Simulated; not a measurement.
# BeGa+ (triplet): PBE, BLYP, r2SCAN, B97M-V, PBE0, B3LYP over vertical spin and charge gaps, def2-QZVPP

Aim: run BeGa+ (triplet) with these functionals over vertical spin and charge gaps, and hold them against the top wave-function level at the same points.

Computed with an electronic-structure code, Gaussian basis. Level: def2-QZVPP, all electrons in the functionals.

The runs, in order: PBE, BLYP, r2SCAN, B97M-V, PBE0, B3LYP, at charge 1, triplet; charge 0, doublet; charge 0, quartet; charge 1, singlet; charge 1, quintet.

10 further runs of the same task are left out: 10 set aside as unsound or not needed.

## 1. The system

The geometry is a PBE0/def2-TZVP stationary point (not a proven minimum). No spin-orbit coupling is included. The filled d shell of Ga may be among the frozen orbitals whatever the setting's name suggests; the logs give the count.

2 atoms, charge 1, spin multiplicity 3.

Atoms are counted from 1 here; the program's logs count them from 0.

No contacts short enough for the rule that draws bonds.

No dispersion term is added; B97M-V holds VV10 nonlocal correlation. B3LYP takes the VWN-RPA correlation.

The geometry shown and the zero of energy belong to the point charge 1, triplet. The yardstick, RCCSD(T), and other wave-function levels (R restricted, U unrestricted, valence and pair active spaces) come from earlier runs.

## 2. PBE, charge 1, triplet

in.yaml reads:

```yaml
crystal:
  periodic: [false, false, false]
  atoms:
    - {symbol: Ga, position_ang: [0.000000, 0.000000, 0.000000]}
    - {symbol: Be, position_ang: [0.000000, 0.000000, 2.686400]}
basis:
  gaussian: {orbitals: "def2-QZVPP.json"}
total_charge: 1
magnetization: {spin_polarized: true, initial_magnetization: 2}
hamiltonian: {xc: {name: PBE}}
output: {orbitals: {seedname: orbitals}}
```

The run is started by

```console
> dft run in.yaml --threads 1 --pin off --events-out ev --progress --plain --max-ram 2393MiB
```

What it wrote:

```text
Functional definition: PBE
  name "PBE"
  cite "Perdew, Burke & Ernzerhof, Phys. Rev. Lett. 77, 3865 (1996) doi:10.1103/PhysRevLett.77.3865"
  parent pbe
  parameter kappa = 0.804
  parameter beta = 0.06672455060314922
  exchange = pbe_x(kappa = kappa, mu = beta*pi^2/3)
  correlation = pbe_c(beta = beta)
673 factors; their error is unknown
mean field evaluation 1: about -52759.4131 eV, gradient 1.2e1 eV
mean field evaluation 2: about -52754.8012 eV, gradient 2.0e1 eV
mean field evaluation 4: about -52761.1173 eV, gradient 3.6e0 eV
mean field evaluation 8: about -52761.2255 eV, gradient 1.0e-1 eV
mean field evaluation 16: about -52761.2256 eV, gradient 1.8e-5 eV
mean field evaluation 32: about -52760.9756 eV, gradient 6.2e-1 eV
mean field -52761.22556405 eV, -1938.9392766356 hartree, gradient 6.5e-6 eV, S^2 2.003879; 5 other end points of the search recorded, 0 dependent functions left out
reference -52761.22561300 eV, -1938.9392784346 hartree; 18, 16 occupied and 107, 109 virtual orbitals, 673 factors
Total energy: -52761.22561300 eV, -1938.9392784346 hartree
```

Run time: 10 s. Hardware: 1 thread of Arm Neoverse V2, shared host.

From the report: ⟨S²⟩ of the determinant 2.004 (pure triplet: 2.00).

## 3. PBE, charge 0, doublet

Changes to in.yaml since step 2:

```diff
@@ -7,4 +7,3 @@
   gaussian: {orbitals: "def2-QZVPP.json"}
-total_charge: 1
-magnetization: {spin_polarized: true, initial_magnetization: 2}
+magnetization: {spin_polarized: true, initial_magnetization: 1}
 hamiltonian: {xc: {name: PBE}}
```

Same command.

What it wrote, cut to the lines that bear on the results:

```text
Functional definition: PBE
  name "PBE"
  cite "Perdew, Burke & Ernzerhof, Phys. Rev. Lett. 77, 3865 (1996) doi:10.1103/PhysRevLett.77.3865"
  parent pbe
[...]
673 factors; their error is unknown
[...]
mean field -52768.88420718 eV, -1939.2207265793 hartree, gradient 8.4e-6 eV, S^2 0.756725; 13 other end points of the search recorded, 0 dependent functions left out
reference -52768.88424222 eV, -1939.2207278672 hartree; 18, 17 occupied and 107, 108 virtual orbitals, 673 factors
Total energy: -52768.88424222 eV, -1939.2207278672 hartree
```

Run time: 19 s. Hardware: 1 thread of Arm Neoverse V2, shared host.

From the report: ⟨S²⟩ of the determinant 0.757 (pure doublet: 0.75).

From charge 1, triplet: -7.659 eV.

## 4. PBE, charge 0, quartet

Changes to in.yaml since step 3:

```diff
@@ -7,3 +7,3 @@
   gaussian: {orbitals: "def2-QZVPP.json"}
-magnetization: {spin_polarized: true, initial_magnetization: 1}
+magnetization: {spin_polarized: true, initial_magnetization: 3}
 hamiltonian: {xc: {name: PBE}}
```

Same command.

What it wrote:

```text
Functional definition: PBE
  name "PBE"
  cite "Perdew, Burke & Ernzerhof, Phys. Rev. Lett. 77, 3865 (1996) doi:10.1103/PhysRevLett.77.3865"
  parent pbe
  parameter kappa = 0.804
  parameter beta = 0.06672455060314922
  exchange = pbe_x(kappa = kappa, mu = beta*pi^2/3)
  correlation = pbe_c(beta = beta)
673 factors; their error is unknown
mean field evaluation 1: about -52765.7009 eV, gradient 1.7e1 eV
mean field evaluation 2: about -52752.2075 eV, gradient 3.5e1 eV
mean field evaluation 4: about -52766.9824 eV, gradient 5.9e0 eV
mean field evaluation 8: about -52767.5647 eV, gradient 6.1e-2 eV
mean field evaluation 16: about -52767.5587 eV, gradient 4.9e-5 eV
mean field evaluation 32: about -52767.0988 eV, gradient 3.8e0 eV
mean field evaluation 64: about -52765.8320 eV, gradient 2.2e0 eV
mean field -52767.55872414 eV, -1939.1720159763 hartree, gradient 6.2e-6 eV, S^2 3.753190; 6 other end points of the search recorded, 0 dependent functions left out
reference -52767.55876290 eV, -1939.1720174007 hartree; 19, 16 occupied and 106, 109 virtual orbitals, 673 factors
Total energy: -52767.55876290 eV, -1939.1720174007 hartree
```

Wall time 9 s (1 thread of Arm Neoverse V2, shared host).

From the report: ⟨S²⟩ of the determinant 3.753 (pure quartet: 3.75).

From charge 1, triplet: -6.333 eV.

## 5. PBE, charge 1, singlet

Changes to in.yaml since step 4:

```diff
@@ -7,3 +7,4 @@
   gaussian: {orbitals: "def2-QZVPP.json"}
-magnetization: {spin_polarized: true, initial_magnetization: 3}
+total_charge: 1
+magnetization: {spin_polarized: true, initial_magnetization: 0}
 hamiltonian: {xc: {name: PBE}}
```

Same command.

What it wrote:

```text
Functional definition: PBE
  name "PBE"
  cite "Perdew, Burke & Ernzerhof, Phys. Rev. Lett. 77, 3865 (1996) doi:10.1103/PhysRevLett.77.3865"
  parent pbe
  parameter kappa = 0.804
  parameter beta = 0.06672455060314922
  exchange = pbe_x(kappa = kappa, mu = beta*pi^2/3)
  correlation = pbe_c(beta = beta)
673 factors; their error is unknown
mean field evaluation 1: about -52762.0224 eV, gradient 1.1e1 eV
mean field evaluation 2: about -52760.9228 eV, gradient 1.2e1 eV
mean field evaluation 4: about -52762.9307 eV, gradient 9.9e-1 eV
mean field evaluation 8: about -52762.9349 eV, gradient 4.1e-2 eV
mean field evaluation 16: about -52762.1336 eV, gradient 3.6e0 eV
mean field -52762.92919337 eV, -1939.0018838584 hartree, gradient 1.2e-5 eV, S^2 0.000000; 2 other end points of the search recorded, 0 dependent functions left out
reference -52762.92923463 eV, -1939.0018853745 hartree; 17, 17 occupied and 108, 108 virtual orbitals, 673 factors
Total energy: -52762.92923463 eV, -1939.0018853745 hartree
```

It took 3.3 s on 1 thread of Arm Neoverse V2, shared host.

From the report: ⟨S²⟩ of the determinant 0.000 (pure singlet: 0.00).

From charge 1, triplet: -1.704 eV.

## 6. PBE, charge 1, quintet

Changes to in.yaml since step 5:

```diff
@@ -8,3 +8,3 @@
 total_charge: 1
-magnetization: {spin_polarized: true, initial_magnetization: 0}
+magnetization: {spin_polarized: true, initial_magnetization: 4}
 hamiltonian: {xc: {name: PBE}}
```

Launched as before.

What it wrote:

```text
Functional definition: PBE
  name "PBE"
  cite "Perdew, Burke & Ernzerhof, Phys. Rev. Lett. 77, 3865 (1996) doi:10.1103/PhysRevLett.77.3865"
  parent pbe
  parameter kappa = 0.804
  parameter beta = 0.06672455060314922
  exchange = pbe_x(kappa = kappa, mu = beta*pi^2/3)
  correlation = pbe_c(beta = beta)
673 factors; their error is unknown
mean field evaluation 1: about -52755.1052 eV, gradient 1.1e1 eV
mean field evaluation 2: about -52751.6324 eV, gradient 1.7e1 eV
mean field evaluation 4: about -52755.5947 eV, gradient 4.3e0 eV
mean field evaluation 8: about -52755.1770 eV, gradient 6.0e0 eV
mean field evaluation 16: about -52755.8807 eV, gradient 2.7e-1 eV
mean field evaluation 32: about -52755.8203 eV, gradient 5.2e-5 eV
mean field evaluation 64: about -52755.8721 eV, gradient 2.8e-5 eV
mean field -52755.91306088 eV, -1938.7440457450 hartree, gradient 1.1e-5 eV, S^2 6.001315; 9 other end points of the search recorded, 0 dependent functions left out
reference -52755.91311274 eV, -1938.7440476510 hartree; 19, 15 occupied and 106, 110 virtual orbitals, 673 factors
Total energy: -52755.91311274 eV, -1938.7440476510 hartree
```

Wall time 12 s (1 thread of Arm Neoverse V2, shared host).

From the report: ⟨S²⟩ of the determinant 6.001 (pure quintet: 6.00).

From charge 1, triplet: +5.313 eV.

## 7. BLYP, charge 1, triplet

Changes to in.yaml since step 6:

```diff
@@ -8,4 +8,3 @@
 total_charge: 1
-magnetization: {spin_polarized: true, initial_magnetization: 4}
-hamiltonian: {xc: {name: PBE}}
-output: {orbitals: {seedname: orbitals}}
+magnetization: {spin_polarized: true, initial_magnetization: 2}
+hamiltonian: {xc: {name: BLYP}}
```

Launched as before.

What it wrote, cut to the lines that bear on the results:

```text
Functional definition: BLYP
  name "BLYP"
  cite "Becke, Phys. Rev. A 38, 3098 (1988) doi:10.1103/PhysRevA.38.3098"
  cite "Lee, Yang & Parr, Phys. Rev. B 37, 785 (1988) doi:10.1103/PhysRevB.37.785"
[...]
673 factors; their error is unknown
[...]
mean field -52772.12988983 eV, -1939.3400032171 hartree, gradient 4.3e-6 eV, S^2 2.002829; 5 other end points of the search recorded, 0 dependent functions left out
reference -52772.13017396 eV, -1939.3400136585 hartree; 18, 16 occupied and 107, 109 virtual orbitals, 673 factors
Total energy: -52772.13017396 eV, -1939.3400136585 hartree
```

It took 11 s on 1 thread of Arm Neoverse V2, shared host.

From the report: ⟨S²⟩ of the determinant 2.003 (pure triplet: 2.00).

## 8. BLYP, charge 0, doublet

Changes to in.yaml since step 7:

```diff
@@ -7,4 +7,3 @@
   gaussian: {orbitals: "def2-QZVPP.json"}
-total_charge: 1
-magnetization: {spin_polarized: true, initial_magnetization: 2}
+magnetization: {spin_polarized: true, initial_magnetization: 1}
 hamiltonian: {xc: {name: BLYP}}
```

Same command.

What it wrote, cut to the lines that bear on the results:

```text
Functional definition: BLYP
  name "BLYP"
  cite "Becke, Phys. Rev. A 38, 3098 (1988) doi:10.1103/PhysRevA.38.3098"
  cite "Lee, Yang & Parr, Phys. Rev. B 37, 785 (1988) doi:10.1103/PhysRevB.37.785"
[...]
673 factors; their error is unknown
[...]
mean field -52779.73106706 eV, -1939.6193413279 hartree, gradient 2.1e-6 eV, S^2 0.757320; 15 other end points of the search recorded, 0 dependent functions left out
reference -52779.73130818 eV, -1939.6193501889 hartree; 18, 17 occupied and 107, 108 virtual orbitals, 673 factors
Total energy: -52779.73130818 eV, -1939.6193501889 hartree
```

Run time: 20 s. Hardware: 1 thread of Arm Neoverse V2, shared host.

From the report: ⟨S²⟩ of the determinant 0.757 (pure doublet: 0.75).

From charge 1, triplet: -7.601 eV.

## 9. BLYP, charge 0, quartet

Changes to in.yaml since step 8:

```diff
@@ -7,3 +7,3 @@
   gaussian: {orbitals: "def2-QZVPP.json"}
-magnetization: {spin_polarized: true, initial_magnetization: 1}
+magnetization: {spin_polarized: true, initial_magnetization: 3}
 hamiltonian: {xc: {name: BLYP}}
```

Launched as before.

What it wrote, cut to the lines that bear on the results:

```text
Functional definition: BLYP
  name "BLYP"
  cite "Becke, Phys. Rev. A 38, 3098 (1988) doi:10.1103/PhysRevA.38.3098"
  cite "Lee, Yang & Parr, Phys. Rev. B 37, 785 (1988) doi:10.1103/PhysRevB.37.785"
[...]
673 factors; their error is unknown
[...]
mean field -52778.20944690 eV, -1939.5634228182 hartree, gradient 8.9e-6 eV, S^2 3.752339; 6 other end points of the search recorded, 0 dependent functions left out
reference -52778.20969132 eV, -1939.5634318008 hartree; 19, 16 occupied and 106, 109 virtual orbitals, 673 factors
Total energy: -52778.20969132 eV, -1939.5634318008 hartree
```

Run time: 9 s. Hardware: 1 thread of Arm Neoverse V2, shared host.

From the report: ⟨S²⟩ of the determinant 3.752 (pure quartet: 3.75).

From charge 1, triplet: -6.080 eV.

## 10. BLYP, charge 1, singlet

Changes to in.yaml since step 9:

```diff
@@ -7,3 +7,4 @@
   gaussian: {orbitals: "def2-QZVPP.json"}
-magnetization: {spin_polarized: true, initial_magnetization: 3}
+total_charge: 1
+magnetization: {spin_polarized: true, initial_magnetization: 0}
 hamiltonian: {xc: {name: BLYP}}
```

Same command.

What it wrote:

```text
Functional definition: BLYP
  name "BLYP"
  cite "Becke, Phys. Rev. A 38, 3098 (1988) doi:10.1103/PhysRevA.38.3098"
  cite "Lee, Yang & Parr, Phys. Rev. B 37, 785 (1988) doi:10.1103/PhysRevB.37.785"
  parameter beta = 0.0042
  parameter a = 0.04918
  parameter b = 0.132
  parameter c = 0.2533
  parameter d = 0.349
  exchange = b88_x(beta = beta)
  correlation = lyp_c(a = a, b = b, c = c, d = d)
673 factors; their error is unknown
mean field evaluation 1: about -52772.9665 eV, gradient 1.2e1 eV
mean field evaluation 2: about -52771.7550 eV, gradient 1.4e1 eV
mean field evaluation 4: about -52773.9476 eV, gradient 1.1e0 eV
mean field evaluation 8: about -52773.9516 eV, gradient 2.7e-2 eV
mean field evaluation 16: about -52773.0729 eV, gradient 3.7e0 eV
mean field -52773.94600908 eV, -1939.4067443682 hartree, gradient 1.7e-5 eV, S^2 0.000000; 2 other end points of the search recorded, 0 dependent functions left out
reference -52773.94628303 eV, -1939.4067544357 hartree; 17, 17 occupied and 108, 108 virtual orbitals, 673 factors
Total energy: -52773.94628303 eV, -1939.4067544357 hartree
```

Run time: 3.4 s. Hardware: 1 thread of Arm Neoverse V2, shared host.

From the report: ⟨S²⟩ of the determinant 0.000 (pure singlet: 0.00).

From charge 1, triplet: -1.816 eV.

## 11. BLYP, charge 1, quintet

Changes to in.yaml since step 10:

```diff
@@ -8,3 +8,3 @@
 total_charge: 1
-magnetization: {spin_polarized: true, initial_magnetization: 0}
+magnetization: {spin_polarized: true, initial_magnetization: 4}
 hamiltonian: {xc: {name: BLYP}}
```

Launched as before.

What it wrote, cut to the lines that bear on the results:

```text
Functional definition: BLYP
  name "BLYP"
  cite "Becke, Phys. Rev. A 38, 3098 (1988) doi:10.1103/PhysRevA.38.3098"
  cite "Lee, Yang & Parr, Phys. Rev. B 37, 785 (1988) doi:10.1103/PhysRevB.37.785"
[...]
673 factors; their error is unknown
[...]
mean field -52766.42302309 eV, -1939.1302797323 hartree, gradient 1.4e-5 eV, S^2 6.000802; 9 other end points of the search recorded, 0 dependent functions left out
reference -52766.42333937 eV, -1939.1302913557 hartree; 19, 15 occupied and 106, 110 virtual orbitals, 673 factors
Total energy: -52766.42333937 eV, -1939.1302913557 hartree
```

It took 18 s on 1 thread of Arm Neoverse V2, shared host.

From the report: ⟨S²⟩ of the determinant 6.001 (pure quintet: 6.00).

From charge 1, triplet: +5.707 eV.

## 12. r2SCAN, charge 1, triplet

Changes to in.yaml since step 11:

```diff
@@ -8,3 +8,3 @@
 total_charge: 1
-magnetization: {spin_polarized: true, initial_magnetization: 4}
-hamiltonian: {xc: {name: BLYP}}
+magnetization: {spin_polarized: true, initial_magnetization: 2}
+hamiltonian: {xc: {name: r2SCAN}}
```

The command is unchanged.

What it wrote, cut to the lines that bear on the results:

```text
Functional definition: r2SCAN
  name "r2SCAN"
  cite "Furness, Kaplan, Ning, Perdew & Sun, J. Phys. Chem. Lett. 11, 8208 (2020) doi:10.1021/acs.jpclett.0c02405"
  cite "Furness, Kaplan, Ning, Perdew & Sun, J. Phys. Chem. Lett. 11, 9248 (2020) doi:10.1021/acs.jpclett.0c03077"
  parent r2scan
[...]
673 factors; their error is unknown
[...]
mean field -52769.28149914 eV, -1939.2353267897 hartree, gradient 7.6e-7 eV, S^2 2.012396; 5 other end points of the search recorded, 0 dependent functions left out
reference -52769.28151963 eV, -1939.2353275427 hartree; 18, 16 occupied and 107, 109 virtual orbitals, 673 factors
Total energy: -52769.28151963 eV, -1939.2353275427 hartree
```

Wall time 29 s (1 thread of Arm Neoverse V2, shared host).

From the report: ⟨S²⟩ of the determinant 2.012 (pure triplet: 2.00).

## 13. r2SCAN, charge 0, doublet

Changes to in.yaml since step 12:

```diff
@@ -7,4 +7,3 @@
   gaussian: {orbitals: "def2-QZVPP.json"}
-total_charge: 1
-magnetization: {spin_polarized: true, initial_magnetization: 2}
+magnetization: {spin_polarized: true, initial_magnetization: 1}
 hamiltonian: {xc: {name: r2SCAN}}
```

Same command.

What it wrote, cut to the lines that bear on the results:

```text
Functional definition: r2SCAN
  name "r2SCAN"
  cite "Furness, Kaplan, Ning, Perdew & Sun, J. Phys. Chem. Lett. 11, 8208 (2020) doi:10.1021/acs.jpclett.0c02405"
  cite "Furness, Kaplan, Ning, Perdew & Sun, J. Phys. Chem. Lett. 11, 9248 (2020) doi:10.1021/acs.jpclett.0c03077"
  parent r2scan
[...]
673 factors; their error is unknown
[...]
mean field -52776.78487850 eV, -1939.5110708951 hartree, gradient 6.7e-6 eV, S^2 0.916534; 12 other end points of the search recorded, 0 dependent functions left out
reference -52776.78490008 eV, -1939.5110716883 hartree; 18, 17 occupied and 107, 108 virtual orbitals, 673 factors
Total energy: -52776.78490008 eV, -1939.5110716883 hartree
```

Wall time 50 s (1 thread of Arm Neoverse V2, shared host).

From the report: ⟨S²⟩ of the determinant 0.917 (pure doublet: 0.75).

From charge 1, triplet: -7.503 eV.

## 14. r2SCAN, charge 0, quartet

Changes to in.yaml since step 13:

```diff
@@ -7,3 +7,3 @@
   gaussian: {orbitals: "def2-QZVPP.json"}
-magnetization: {spin_polarized: true, initial_magnetization: 1}
+magnetization: {spin_polarized: true, initial_magnetization: 3}
 hamiltonian: {xc: {name: r2SCAN}}
```

Same command.

What it wrote, cut to the lines that bear on the results:

```text
Functional definition: r2SCAN
  name "r2SCAN"
  cite "Furness, Kaplan, Ning, Perdew & Sun, J. Phys. Chem. Lett. 11, 8208 (2020) doi:10.1021/acs.jpclett.0c02405"
  cite "Furness, Kaplan, Ning, Perdew & Sun, J. Phys. Chem. Lett. 11, 9248 (2020) doi:10.1021/acs.jpclett.0c03077"
  parent r2scan
[...]
673 factors; their error is unknown
[...]
mean field -52775.68458770 eV, -1939.4706359541 hartree, gradient 6.2e-6 eV, S^2 3.759632; 9 other end points of the search recorded, 0 dependent functions left out
reference -52775.68460760 eV, -1939.4706366856 hartree; 19, 16 occupied and 106, 109 virtual orbitals, 673 factors
Total energy: -52775.68460760 eV, -1939.4706366856 hartree
```

Wall time 27 s (1 thread of Arm Neoverse V2, shared host); peak memory 0.25 GiB.

From the report: ⟨S²⟩ of the determinant 3.760 (pure quartet: 3.75).

From charge 1, triplet: -6.403 eV.

## 15. r2SCAN, charge 1, singlet

Changes to in.yaml since step 14:

```diff
@@ -7,3 +7,4 @@
   gaussian: {orbitals: "def2-QZVPP.json"}
-magnetization: {spin_polarized: true, initial_magnetization: 3}
+total_charge: 1
+magnetization: {spin_polarized: true, initial_magnetization: 0}
 hamiltonian: {xc: {name: r2SCAN}}
```

Same command.

What it wrote, cut to the lines that bear on the results:

```text
Functional definition: r2SCAN
  name "r2SCAN"
  cite "Furness, Kaplan, Ning, Perdew & Sun, J. Phys. Chem. Lett. 11, 8208 (2020) doi:10.1021/acs.jpclett.0c02405"
  cite "Furness, Kaplan, Ning, Perdew & Sun, J. Phys. Chem. Lett. 11, 9248 (2020) doi:10.1021/acs.jpclett.0c03077"
  parent r2scan
[...]
673 factors; their error is unknown
[...]
mean field -52770.71014259 eV, -1939.2878284681 hartree, gradient 6.7e-6 eV, S^2 0.014342; 4 other end points of the search recorded, 0 dependent functions left out
reference -52770.71016119 eV, -1939.2878291516 hartree; 17, 17 occupied and 108, 108 virtual orbitals, 673 factors
Total energy: -52770.71016119 eV, -1939.2878291516 hartree
```

Run time: 33 s. Hardware: 1 thread of Arm Neoverse V2, shared host.

From the report: ⟨S²⟩ of the determinant 0.014 (pure singlet: 0.00).

From charge 1, triplet: -1.429 eV.

## 16. r2SCAN, charge 1, quintet

Changes to in.yaml since step 15:

```diff
@@ -8,3 +8,3 @@
 total_charge: 1
-magnetization: {spin_polarized: true, initial_magnetization: 0}
+magnetization: {spin_polarized: true, initial_magnetization: 4}
 hamiltonian: {xc: {name: r2SCAN}}
```

Same command.

What it wrote, cut to the lines that bear on the results:

```text
Functional definition: r2SCAN
  name "r2SCAN"
  cite "Furness, Kaplan, Ning, Perdew & Sun, J. Phys. Chem. Lett. 11, 8208 (2020) doi:10.1021/acs.jpclett.0c02405"
  cite "Furness, Kaplan, Ning, Perdew & Sun, J. Phys. Chem. Lett. 11, 9248 (2020) doi:10.1021/acs.jpclett.0c03077"
  parent r2scan
[...]
673 factors; their error is unknown
[...]
mean field -52764.40774337 eV, -1939.0562195688 hartree, gradient 1.2e-6 eV, S^2 6.002537; 11 other end points of the search recorded, 0 dependent functions left out
reference -52764.40776569 eV, -1939.0562203889 hartree; 19, 15 occupied and 106, 110 virtual orbitals, 673 factors
Total energy: -52764.40776569 eV, -1939.0562203889 hartree
```

It took 32 s on 1 thread of Arm Neoverse V2, shared host; peak memory 0.25 GiB.

From the report: ⟨S²⟩ of the determinant 6.003 (pure quintet: 6.00).

From charge 1, triplet: +4.874 eV.

## 17. B97M-V, charge 1, triplet

Changes to in.yaml since step 16:

```diff
@@ -8,3 +8,3 @@
 total_charge: 1
-magnetization: {spin_polarized: true, initial_magnetization: 4}
-hamiltonian: {xc: {name: r2SCAN}}
+magnetization: {spin_polarized: true, initial_magnetization: 2}
+hamiltonian: {xc: {name: B97M-V}}
```

The command is unchanged.

What it wrote, cut to the lines that bear on the results:

```text
Functional definition: B97M-V
  name "B97M-V"
  cite "Mardirossian & Head-Gordon, J. Chem. Phys. 142, 074111 (2015) doi:10.1063/1.4907719"
  cite "Becke, J. Chem. Phys. 107, 8554 (1997) doi:10.1063/1.475007"
  cite "Vydrov & Van Voorhis, J. Chem. Phys. 133, 244103 (2010) doi:10.1063/1.3521275"
  # Of w^i u^j: cxij and so on, Table III.
[...]
  gx(w, u) = cx00 + cx01*u + cx02*u^2 + (cx10 + cx11*u)*w
  gss(w, u) = css00 + css02*u^2 + css10*w + (css32*w^3 + css42*w^4)*u^2
  gos(w, u) = cos00 + cos01*u + cos03*u^3 + cos10*w + cos32*w^3*u^2
[...]
      + integral(e_c_pw_mod_opposite_spin*gos(b97_w_opposite, b97_u_opposite)) + vv10(b, c)
673 factors; their error is unknown
[...]
mean field -52760.18934870 eV, -1938.9011964241 hartree, gradient 9.8e-6 eV, S^2 2.002494; 5 other end points of the search recorded, 0 dependent functions left out
reference -52760.18941685 eV, -1938.9011989282 hartree; 18, 16 occupied and 107, 109 virtual orbitals, 673 factors
Total energy: -52760.18941685 eV, -1938.9011989282 hartree
```

Wall time 42 s (1 thread of Arm Neoverse V2, shared host); peak memory 0.31 GiB.

From the report: ⟨S²⟩ of the determinant 2.002 (pure triplet: 2.00).

(Part 1 of 2 ends here.)
